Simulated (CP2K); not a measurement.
Si2Ru under changes of volume

One of the cells (15.292 Å³/atom); the others are scaled copies at fixed shape and fractional positions:

```
Ru Si
1.0
     4.01820    0.00000    0.00000
     2.00910    3.47986    0.00000
     2.00910    1.15995    3.28084
Ru Si
1 2
Direct
  0.00000 0.00000 0.00000
  0.75000 0.75000 0.75000
  0.25000 0.25000 0.25000
```

The cell comes from a database or a generator and needn't be the stable form of this composition.

* Program: CP2K 2026.2
* Functional: PBE
* Potentials or basis: POTENTIAL_UZH Ru GTH-PBE-q16, Si GTH-PBE-q4; TZVP-MOLOPT-PBE-GTH basis
* Density cutoff: 6123 eV
* k mesh: 8 × 8 × 8
* Occupations: fermi-dirac, width 0.05 eV
* Spin: no spin polarisation

| volume (Å³/atom) | energy over the lowest point (meV/atom) | pressure (GPa) |
| --- | --- | --- |
| 14.374 | 34.94 | 12.7 |
| 14.680 | ? | ? |
| 14.986 | 3.98 | 4.0 |
| 15.292 | 0.00 | 0.5 |
| 15.598 | 2.13 | -2.5 |
| 15.903 | 9.51 | -5.2 |
| 16.209 | 21.98 | -7.7 |

Task: What does the run at 14.680 Å³/atom give?

Result: Energy over the lowest point 15.32 meV/atom; pressure 8.1 GPa.

Worked out: A Birch-Murnaghan fit of order 3 (a polynomial in V^(-2/3)) to the other rows has its minimum at 15.33 Å³/atom with B0 = V·E''(V) = 161 GPa and B' = 6.0. It gives 15.36 meV/atom at 14.680 Å³/atom, against the run's 15.32, and -dE/dV = 8.0 GPa, against 8.1.

Energies are extrapolated to zero smearing.

Caveats: the basis of atomic orbitals isn't converged, which shifts pressures, moduli and gaps.

Time and hardware: 7 timed runs behind this (PBE single point; inputs of 3 atoms) took 1.7 to 2.2 min of wall time each (median 1.9 min), on one thread of Arm Neoverse N1. Launch command: `OMP_NUM_THREADS=1 cp2k.psmp -i si2ru_eos.inp -o si2ru_eos.out`. The hosts were shared with other jobs.
